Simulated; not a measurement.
**Na (P6_3/mmc): cell relaxations under several functionals in Python**

Aim: cell relaxations under several functionals, for Na (P6_3/mmc), run from a script.

This is Na in the hcp structure; at room conditions it is bcc.

Program: an electronic-structure code, driven from Python. The levels of theory stand in the script. These are calculated values, not measurements.

### Step 1. Starting point

It takes space group P6_3/mmc (No. 194, hexagonal). Conventional cell: a = 3.767 Å, b = 3.767 Å, c = 6.154 Å, α = 90.00°, β = 90.00°, γ = 120.00°. Na (site symmetry -6m2) has 12 Na at 3.77 Å as nearest neighbours.

No structure file is read: the coordinates are typed or built in the script.

### Step 2. Script

run_lattice.py

```python
"""Relaxed cell of Na under several functionals."""

import dft as az
import numpy as np

def edges_and_angles(cell):
    cell = np.asarray(cell)
    a, b, c = np.linalg.norm(cell, axis=1)
    cosines = cell[1] @ cell[2] / (b * c), cell[0] @ cell[2] / (a * c), cell[0] @ cell[1] / (a * b)
    return (a, b, c, *np.degrees(np.arccos(cosines)))

crystal = (
    az.Lattice.of((3.767, 0.0, 0.0), (-1.8835, 3.262318, 0.0), (0.0, 0.0, 6.154))
    .atom("Na", (1 / 3, 2 / 3, 0.25))
    .atom("Na", (2 / 3, 1 / 3, 0.75))
)

setup = (
    crystal.calculation()
    .basis(18 * az.Ha)
    .occupations("methfessel_paxton", width=0.15)
    .kpoints(9, 9, 5)
    .relax(cell=True)
)

levels = [("blyp", "d3bj"), ("lda", "none"), ("pbesol", "d3bj")]
print("level            a       b       c    alpha   beta  gamma  V/atom  steps")
for name, dispersion in levels:
    seen = []
    run = setup.functional(name, dispersion=dispersion).session().plan()
    outcome = run.execute(on_event=lambda e: seen.append(e) if e["event"] == "relax_step" else None)
    cell = outcome.lattice.cell_ang
    label = name if dispersion == "none" else f"{name}+{dispersion}"
    print("{:13s} {:7.4f} {:7.4f} {:7.4f} {:6.2f} {:6.2f} {:6.2f}".format(label, *edges_and_angles(cell)), f"{abs(np.linalg.det(cell)) / len(outcome.lattice.sites):7.3f} {len(seen):5d}")
```

### Step 3. What the engine is handed

The engine receives this input (first run):

```yaml
crystal:
  lattice:
    - [3.767, 0.0, 0.0]
    - [-1.8835, 3.262318, 0.0]
    - [0.0, 0.0, 6.154]
  atoms:
    - { symbol: Na, position: [0.3333333333333333, 0.6666666666666666, 0.25] }
    - { symbol: Na, position: [0.6666666666666666, 0.3333333333333333, 0.75] }
basis:
  ecutwfc: 489.804952427784
kpoints:
  mp_grid:
    grid: [9, 9, 5]
hamiltonian:
  xc: blyp
  dispersion: d3bj
scf:
  occupations:
    method: methfessel_paxton
    width: 0.15
relax:
  cell: {}
```

### Step 4. Launch

The run is started by

```console
python run_lattice.py
```

Output:

```text
level            a       b       c    alpha   beta  gamma  V/atom  steps
blyp+d3bj      3.4435  3.4435  5.8480  90.00  90.00 120.00  30.026     6
lda            3.5602  3.5602  6.0489  90.00  90.00 120.00  33.199     5
pbesol+d3bj    3.5542  3.5542  6.0340  90.00  90.00 120.00  33.005     6
```

Wall time 21 s (1 thread of Arm Neoverse V2, shared host); peak memory 0.43 GiB.

### Step 5. What changed from run to run

The engine's inputs for the other runs:

Run 2, against run 1:

```diff
@@ -15,2 +15,2 @@
-  xc: blyp
-  dispersion: d3bj
+  xc: lda
+  dispersion: none
```

Run 3, against run 1:

```diff
@@ -15 +15 @@
-  xc: blyp
+  xc: pbesol
```

### Step 6. Run by run

From the records of these 3 runs:

```
run  functional  dispersion  energy (eV/atom)  final volume (Å³/atom)  pressure (GPa)  SCF cycles in all  CPU time (s)
  1        blyp        d3bj        -1489.7775                   30.03            0.00                 27           7.5
  2         lda        none        -1466.6159                   33.20            0.02                 21           5.7
  3      pbesol        d3bj        -1476.0428                   33.01           -0.01                 22           6.9
```

Energies are free energies F = E - TS of the smeared occupations. Totals under unlike functionals or potentials can't be compared directly.

### Step 7. How the relaxation of run 1 went

Relaxation path:

```csv
step,E - E(step 1) (eV/cell),largest force component (eV/Å),pressure (GPa),volume (Å³)
1,0.0000,0.0000,-1.55,75.63
2,-0.0300,0.0000,-1.37,72.54
3,-0.0882,0.0000,-0.57,63.94
4,-0.0950,0.0000,0.19,59.02
5,-0.0958,0.0000,0.01,60.05
6,-0.0952,0.0000,0.00,60.05
```

Step 1 is the start. Step 6 repeats the geometry before it on a plane-wave basis chosen anew for that cell, so its energy need not be comparable with the rows above.

|  | before | after | change |
| --- | --- | --- | --- |
| a (Å) | 3.767 | 3.443 | -8.6 % |
| b (Å) | 3.767 | 3.443 | -8.6 % |
| c (Å) | 6.154 | 5.848 | -5.0 % |
| volume (Å³/atom) | 37.81 | 30.03 | -20.6 % |
| shortest distance (Å) | 3.767 | 3.443 | -8.6 % |
| space group (0.01 Å) | P6_3/mmc | P6_3/mmc | same |

The run keeps the 24 symmetry operations of the start, so it could not have lowered the symmetry.

### Step 8. The relaxation of run 3, step by step

Relaxation path:

```csv
step,E - E(step 1) (eV/cell),largest force component (eV/Å),pressure (GPa),volume (Å³)
1,0.0000,0.0000,-0.97,75.63
2,-0.0126,0.0000,-0.82,73.69
3,-0.0373,0.0000,0.02,65.85
4,-0.0374,0.0000,0.03,65.81
5,-0.0375,0.0000,0.00,66.01
6,-0.0374,0.0000,-0.01,66.01
```

Step 1 is the start. Step 6 repeats the geometry before it on a plane-wave basis chosen anew for that cell, so its energy need not be comparable with the rows above.

|  | before | after | change |
| --- | --- | --- | --- |
| a (Å) | 3.767 | 3.554 | -5.6 % |
| b (Å) | 3.767 | 3.554 | -5.6 % |
| c (Å) | 6.154 | 6.034 | -2.0 % |
| volume (Å³/atom) | 37.81 | 33.01 | -12.7 % |
| shortest distance (Å) | 3.767 | 3.554 | -5.6 % |
| space group (0.01 Å) | P6_3/mmc | P6_3/mmc | same |

The run keeps the 24 symmetry operations of the start, so it could not have lowered the symmetry.

### Step 9. Summary of results

| quantity | value |
| --- | --- |
| runs compared | 3 |
| relaxed volume | 30.03 (blyp d3bj) to 33.20 Å³/atom (lda) |

**Reading.** From smallest to largest: BLYP+D3BJ (30.03 Å³ an atom, -20.6 % against the start), PBEsol+D3BJ (33.01 Å³ an atom, -12.7 % against the start) and LDA (33.20 Å³ an atom, -12.2 % against the start). The spread is 10.6 % in volume. In run 1, the volume shrank by 20.6 % over 4 moves, and the space group stayed P6_3/mmc. In run 3, the volume shrank by 12.7 % over 4 moves, and the space group stayed P6_3/mmc. Notes:
- Forces vanish by symmetry, so the ions can't move, and the end may be a saddle.
- BLYP and dispersion corrections can be off by several per cent in the lattices of metals, and by several GPa in the pressure at a fixed cell.
- For a metal this k-point mesh is coarse: on a finer one energies can move by several to tens of meV an atom and pressures by half a GPa or more, differences at one mesh by less.
- These metals are very soft, so angles and axial ratios aren't settled by this mesh and stress tolerance.
- This isn't the structure that Na takes at ambient conditions.
